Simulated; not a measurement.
**C₃H₅F₃O: one molecule under many settings**

How do the results and run time of C₃H₅F₃O respond when the settings are drawn wide?

The runs use an electronic-structure code, Gaussian basis; the settings change from run to run.

## Step 1: The molecule

The structure was relaxed beforehand with PBE0-D4 in a triple-zeta def2 set.

12 atoms, charge 0, spin multiplicity 1.

Atoms are counted from 1 here; the program's logs count them from 0.

Bond lengths: C1–C2 1.497 Å, C1–H8 1.090 Å, C1–H9 1.091 Å, C1–H10 1.090 Å, C2–F3 1.382 Å, C2–O4 1.394 Å, C2–H11 1.095 Å, O4–C5 1.365 Å, C5–F6 1.333 Å, C5–F7 1.356 Å, C5–H12 1.094 Å. Angles: C2–C1–H8 109.6°, C2–C1–H9 109.5°, C2–C1–H10 109.9°, H8–C1–H9 109.4°, H8–C1–H10 109.2°, H9–C1–H10 109.2°, C1–C2–F3 109.9°, C1–C2–O4 108.6°, C1–C2–H11 113.0°, F3–C2–O4 108.6°, F3–C2–H11 106.2°, O4–C2–H11 110.4°, C2–O4–C5 115.2°, O4–C5–F6 106.9°, O4–C5–F7 110.3°, O4–C5–H12 113.5°, F6–C5–F7 107.7°, F6–C5–H12 110.1° and more.

Coordinates:

```xyz
12

C     0.4777   -1.5525    0.7861
C     0.2814   -0.4694   -0.2278
F    -0.3430   -0.9829   -1.3482
O    -0.5371    0.5141    0.3258
C    -0.6405    1.6635   -0.4030
F    -1.6044    2.3934    0.1590
F     0.5120    2.3736   -0.3285
H     1.0679   -2.3589    0.3513
H    -0.4929   -1.9406    1.0975
H     1.0000   -1.1546    1.6565
H     1.2233   -0.0321   -0.5758
H    -0.8676    1.4913   -1.4592
```

## Step 2: wB97X/cc-pVTZ

Options: the search for lower states set to off.

Contents of in.yaml:

```yaml
crystal:
  periodic: [false, false, false]
  atoms:
    - {symbol: C, position_ang: [0.477726, -1.552482, 0.786147]}
    - {symbol: C, position_ang: [0.281411, -0.469419, -0.227753]}
    - {symbol: F, position_ang: [-0.343026, -0.982896, -1.348199]}
    - {symbol: O, position_ang: [-0.537068, 0.514107, 0.325835]}
    - {symbol: C, position_ang: [-0.640464, 1.663521, -0.402997]}
    - {symbol: F, position_ang: [-1.604416, 2.393356, 0.159047]}
    - {symbol: F, position_ang: [0.512035, 2.373576, -0.328535]}
    - {symbol: H, position_ang: [1.067887, -2.358919, 0.351307]}
    - {symbol: H, position_ang: [-0.492885, -1.940611, 1.097531]}
    - {symbol: H, position_ang: [0.999954, -1.154582, 1.656549]}
    - {symbol: H, position_ang: [1.223350, -0.032097, -0.575774]}
    - {symbol: H, position_ang: [-0.867607, 1.491348, -1.459160]}
basis:
  gaussian: {orbitals: cc-pVTZ}
hamiltonian: {xc: {name: wB97X}}
scf: {lower_state_search: off}
output: {forces: true}
```

Run with:

```
$ dft run in.yaml --threads 4 --pin off --events-out ev --progress --plain --max-ram 11315MiB
```

Standard output, shortened:

```text
Functional definition: wB97X
  name "wB97X"
  cite "Chai & Head-Gordon, J. Chem. Phys. 128, 084106 (2008) doi:10.1063/1.2834918"
  cite "Becke, J. Chem. Phys. 107, 8554 (1997) doi:10.1063/1.475007"
[...]
  # The coefficients of nought are those of the uniform gas.
[...]
      + exact_x_lr(omega)
[...]
      + integral(e_c_pw_opposite_spin*poly(b97_u_opposite, 1, cos1, cos2, cos3, cos4))
[...]
1397 factors; their error is unknown
330 factors; integrals over basis functions are off by at most 6.6e-6 eV
[...]
mean field -13392.52233983 eV, -492.1661182111 hartree, gradient 2.5e-6 eV, S^2 0.000000; 0 other end points of the search recorded, 0 dependent functions left out
[...]
reference -13392.52231186 eV, -492.1661171831 hartree; 29, 29 occupied and 251, 251 virtual orbitals, 1397 factors
Total energy: -13392.52231186 eV, -492.1661171831 hartree
Atom 0 at     0.477726    -1.552482     0.786147 Å, force     0.030641    -0.133859     0.110027 eV/Å
Atom 1 at     0.281411    -0.469419    -0.227753 Å, force     0.177559     0.079501     0.000174 eV/Å
Atom 2 at    -0.343026    -0.982896    -1.348199 Å, force    -0.070554    -0.044511    -0.102271 eV/Å
Atom 3 at    -0.537068     0.514107     0.325835 Å, force    -0.025061    -0.040673     0.085475 eV/Å
Atom 4 at    -0.640464     1.663521    -0.402997 Å, force    -0.063170    -0.058529    -0.207014 eV/Å
Atom 5 at    -1.604416     2.393356     0.159047 Å, force    -0.117220     0.100138     0.067485 eV/Å
Atom 6 at     0.512035     2.373576    -0.328535 Å, force     0.129343     0.059663     0.012467 eV/Å
Atom 7 at     1.067887    -2.358919     0.351307 Å, force    -0.036501     0.042437     0.024236 eV/Å
Atom 8 at    -0.492885    -1.940611     1.097531 Å, force     0.053189     0.032828    -0.029188 eV/Å
Atom 9 at     0.999954    -1.154582     1.656549 Å, force    -0.033668    -0.018946    -0.051377 eV/Å
Atom 10 at     1.223350    -0.032097    -0.575774 Å, force    -0.061581    -0.015649     0.024877 eV/Å
Atom 11 at    -0.867607     1.491348    -1.459160 Å, force     0.017024    -0.002400     0.065108 eV/Å
Dipole moment:     0.266693    -0.303222    -0.032076 e Å
Checks for a lower state left out: stability, starts, cluster_reference, orbital_swaps, neighbouring_geometries, increment
```

Wall time 8 s (4 threads of Arm Neoverse V1, shared host); peak memory 0.92 GiB.

Largest force 0.224 eV/Å, dipole 1.95 D.

## Step 3: rPW86-PBE/def2-TZVP

Set apart from the defaults: rVV10 dispersion.

Changes to in.yaml since step 2:

```diff
@@ -16,5 +16,3 @@
 basis:
-  gaussian: {orbitals: cc-pVTZ}
-hamiltonian: {xc: {name: wB97X}}
-scf: {lower_state_search: off}
-output: {forces: true}
+  gaussian: {orbitals: def2-TZVP}
+hamiltonian: {xc: {name: rPW86-PBE}, dispersion: rvv10}
```

Same command.

Standard output, shortened:

```text
Functional definition: rPW86-PBE+rVV10
  name "rPW86-PBE+rVV10"
  cite "Murray, Lee & Langreth, J. Chem. Theory Comput. 5, 2754 (2009) doi:10.1021/ct900365q"
  cite "Perdew, Burke & Ernzerhof, Phys. Rev. Lett. 77, 3865 (1996) doi:10.1103/PhysRevLett.77.3865"
  cite "Vydrov & Van Voorhis, J. Chem. Phys. 133, 244103 (2010) doi:10.1063/1.3521275"
  cite "Sabatini, Gorni & de Gironcoli, Phys. Rev. B 87, 041108(R) (2013) doi:10.1103/PhysRevB.87.041108"
  parent "pbe"
[...]
1379 factors; their error is unknown
[...]
mean field -13414.11256594 eV, -492.9595443862 hartree, gradient 3.1e-5 eV, S^2 0.000000; 0 other end points of the search recorded, 0 dependent functions left out
reference -13414.11266575 eV, -492.9595480542 hartree; 29, 29 occupied and 218, 218 virtual orbitals, 1379 factors
Total energy: -13414.11266575 eV, -492.9595480542 hartree
```

Wall time 7 s (4 threads of Arm Neoverse V1, shared host); peak memory 0.38 GiB.

## Step 4: wB97X/STO-3G

Changes to in.yaml since step 3:

```diff
@@ -16,3 +16,4 @@
 basis:
-  gaussian: {orbitals: def2-TZVP}
-hamiltonian: {xc: {name: rPW86-PBE}, dispersion: rvv10}
+  gaussian: {orbitals: STO-3G}
+hamiltonian: {xc: {name: wB97X}}
+output: {forces: true}
```

Launched as before.

Standard output, shortened:

```text
Functional definition: wB97X
  name "wB97X"
  cite "Chai & Head-Gordon, J. Chem. Phys. 128, 084106 (2008) doi:10.1063/1.2834918"
  cite "Becke, J. Chem. Phys. 107, 8554 (1997) doi:10.1063/1.475007"
[...]
  # The coefficients of nought are those of the uniform gas.
[...]
      + exact_x_lr(omega)
[...]
      + integral(e_c_pw_opposite_spin*poly(b97_u_opposite, 1, cos1, cos2, cos3, cos4))
592 factors; integrals over basis functions are off by at most 3.4e-5 eV
178 factors; integrals over basis functions are off by at most 1.6e-6 eV
[...]
mean field -13202.93450402 eV, -485.1988937524 hartree, gradient 1.4e-5 eV, S^2 0.000000; 0 other end points of the search recorded, 0 dependent functions left out
[...]
reference -13202.93448742 eV, -485.1988931424 hartree; 29, 29 occupied and 11, 11 virtual orbitals, 592 factors
Total energy: -13202.93448742 eV, -485.1988931424 hartree
[...]
Atom 2 at    -0.343026    -0.982896    -1.348199 Å, force    -0.744285    -0.730310    -1.400833 eV/Å
Atom 3 at    -0.537068     0.514107     0.325835 Å, force    -1.540799    -1.786024     3.937455 eV/Å
Atom 4 at    -0.640464     1.663521    -0.402997 Å, force     0.593866     0.954366    -1.984488 eV/Å
Atom 5 at    -1.604416     2.393356     0.159047 Å, force    -2.767130     1.772173     1.495883 eV/Å
Atom 6 at     0.512035     2.373576    -0.328535 Å, force     2.589421     1.482376     0.024763 eV/Å
Atom 7 at     1.067887    -2.358919     0.351307 Å, force     0.158892    -0.256158    -0.056777 eV/Å
Atom 8 at    -0.492885    -1.940611     1.097531 Å, force    -0.197198    -0.132375     0.109047 eV/Å
Atom 9 at     0.999954    -1.154582     1.656549 Å, force     0.134047    -0.003113     0.281112 eV/Å
Atom 10 at     1.223350    -0.032097    -0.575774 Å, force     1.336924     0.427583    -0.025189 eV/Å
Atom 11 at    -0.867607     1.491348    -1.459160 Å, force    -0.418387    -0.541401    -1.868321 eV/Å
Dipole moment:     0.183116    -0.164540    -0.071810 e Å
```

Wall time 1.8 s (4 threads of Arm Neoverse V1, shared host).

Largest force 4.590 eV/Å, dipole 1.23 D.

## Step 5: wB97/6-31G*

Changes to in.yaml since step 4:

```diff
@@ -16,4 +16,3 @@
 basis:
-  gaussian: {orbitals: STO-3G}
-hamiltonian: {xc: {name: wB97X}}
-output: {forces: true}
+  gaussian: {orbitals: "6-31G*"}
+hamiltonian: {xc: {name: wB97}}
```

Same command.

Standard output, shortened:

```text
Functional definition: wB97
  name "wB97"
  cite "Chai & Head-Gordon, J. Chem. Phys. 128, 084106 (2008) doi:10.1063/1.2834918"
  cite "Becke, J. Chem. Phys. 107, 8554 (1997) doi:10.1063/1.475007"
[...]
  # The coefficients of nought are those of the uniform gas.
[...]
      + integral(e_c_pw_opposite_spin*poly(b97_u_opposite, 1, cos1, cos2, cos3, cos4))
1236 factors; their error is unknown
412 factors; integrals over basis functions are off by at most 1.3e-5 eV
[...]
mean field -13388.12950698 eV, -492.0046845813 hartree, gradient 7.4e-5 eV, S^2 0.000000; 0 other end points of the search recorded, 0 dependent functions left out
reference -13388.12950130 eV, -492.0046843727 hartree; 29, 29 occupied and 86, 86 virtual orbitals, 1236 factors
Total energy: -13388.12950130 eV, -492.0046843727 hartree
```

It took 2.9 s on 4 threads of Arm Neoverse V1, shared host; peak memory 0.25 GiB.

## Step 6: wB97M-V/aug-cc-pVDZ

Options: charge +1, multiplicity 2, density fitting with cc-pVTZ-jkfit, high accuracy, the search for lower states set to light.

Changes to in.yaml since step 5:

```diff
@@ -16,3 +16,8 @@
 basis:
-  gaussian: {orbitals: "6-31G*"}
-hamiltonian: {xc: {name: wB97}}
+  gaussian: {orbitals: aug-cc-pVDZ, fitting: {mean_field: cc-pVTZ-jkfit}}
+total_charge: 1
+magnetization: {spin_polarized: true, initial_magnetization: 1}
+hamiltonian: {xc: {name: wB97M-V}}
+accuracy: high
+scf: {lower_state_search: light}
+output: {forces: true}
```

The command is unchanged.

Standard output:

```text
Functional definition: wB97M-V
  name "wB97M-V"
  cite "Mardirossian & Head-Gordon, J. Chem. Phys. 144, 214110 (2016) doi:10.1063/1.4952647"
  cite "Becke, J. Chem. Phys. 107, 8554 (1997) doi:10.1063/1.475007"
  cite "Vydrov & Van Voorhis, J. Chem. Phys. 133, 244103 (2010) doi:10.1063/1.3521275"
  # Of w^i u^j: cxij and so on, Table III.
  parameter omega = 0.3/bohr
  parameter cx = 0.15
  parameter cx01 = 1.007
  parameter cx10 = 0.259
  parameter css00 = 0.443
  parameter css04 = -1.437
  parameter css10 = -4.535
  parameter css20 = -3.390
  parameter css43 = 4.278
  parameter cos00 = 1.000
  parameter cos10 = 1.358
  parameter cos20 = 2.924
  parameter cos21 = -8.812
  parameter cos60 = -1.390
  parameter cos61 = 9.142
  parameter b = 6.0
  parameter c = 0.01
  gx(w, u) = 1 - cx + cx01*u + cx10*w
  gss(w, u) = css00 + css04*u^4 + css10*w + css20*w^2 + css43*w^4*u^3
  gos(w, u) = cos00 + cos10*w + (cos20 + cos21*u)*w^2 + (cos60 + cos61*u)*w^6
  exchange = spin_sum(e_x_unif_sr(omega)*gx(b97_w, b97_u_x)) + cx*exact_x_sr(omega) + exact_x_lr(omega)
  correlation = spin_sum(e_c_pw_mod_same_spin*gss(b97_w, b97_u_same))
      + integral(e_c_pw_mod_opposite_spin*gos(b97_w_opposite, b97_u_opposite)) + vv10(b, c)
703 factors; integrals over basis functions are off by at most 2.0e-1 eV
703 factors; integrals over basis functions are off by at most 7.6e-4 eV
mean field evaluation 1: about -13368.1019 eV, gradient 4.7e1 eV
mean field evaluation 2: about -13369.0036 eV, gradient 4.8e1 eV
mean field evaluation 4: about -13375.8944 eV, gradient 2.6e0 eV
mean field evaluation 8: about -13375.9718 eV, gradient 4.9e-1 eV
mean field evaluation 16: about -13376.0430 eV, gradient 2.2e-1 eV
mean field evaluation 32: about -13375.9619 eV, gradient 4.4e-1 eV
mean field -13376.06940748 eV, -491.5614840993 hartree, gradient 2.7e-8 eV, S^2 0.754909; 6 other end points of the search recorded, 0 dependent functions left out
the calculation of the forces begins
reference -13376.06941846 eV, -491.5614845029 hartree; 29, 28 occupied and 177, 178 virtual orbitals, 703 factors
Total energy: -13376.06941846 eV, -491.5614845029 hartree
Atom 0 at     0.477726    -1.552482     0.786147 Å, force     0.471315    -0.425314     0.261736 eV/Å
Atom 1 at     0.281411    -0.469419    -0.227753 Å, force    -2.021320    -2.546786    -0.068450 eV/Å
Atom 2 at    -0.343026    -0.982896    -1.348199 Å, force     0.470025     0.945592     0.400815 eV/Å
Atom 3 at    -0.537068     0.514107     0.325835 Å, force     1.493893    -0.694257     1.163776 eV/Å
Atom 4 at    -0.640464     1.663521    -0.402997 Å, force    -1.501056     3.759853    -1.838946 eV/Å
Atom 5 at    -1.604416     2.393356     0.159047 Å, force     0.140651    -0.505834     0.021626 eV/Å
Atom 6 at     0.512035     2.373576    -0.328535 Å, force     0.050106    -0.953219     0.410127 eV/Å
Atom 7 at     1.067887    -2.358919     0.351307 Å, force     0.125481    -0.175097    -0.029704 eV/Å
Atom 8 at    -0.492885    -1.940611     1.097531 Å, force    -0.291367    -0.068272    -0.159659 eV/Å
Atom 9 at     0.999954    -1.154582     1.656549 Å, force     0.225197     0.230763     0.088195 eV/Å
Atom 10 at     1.223350    -0.032097    -0.575774 Å, force     0.936496     0.749230    -0.023906 eV/Å
Atom 11 at    -0.867607     1.491348    -1.459160 Å, force    -0.099422    -0.316659    -0.225611 eV/Å
Dipole moment:     0.425834    -0.701406     0.038130 e Å
```

Wall time 2.1 min (4 threads of Arm Neoverse V1, shared host); peak memory 1.8 GiB.

Largest force 4.447 eV/Å, ⟨S²⟩ 0.755.

[end of part 1 of 2]
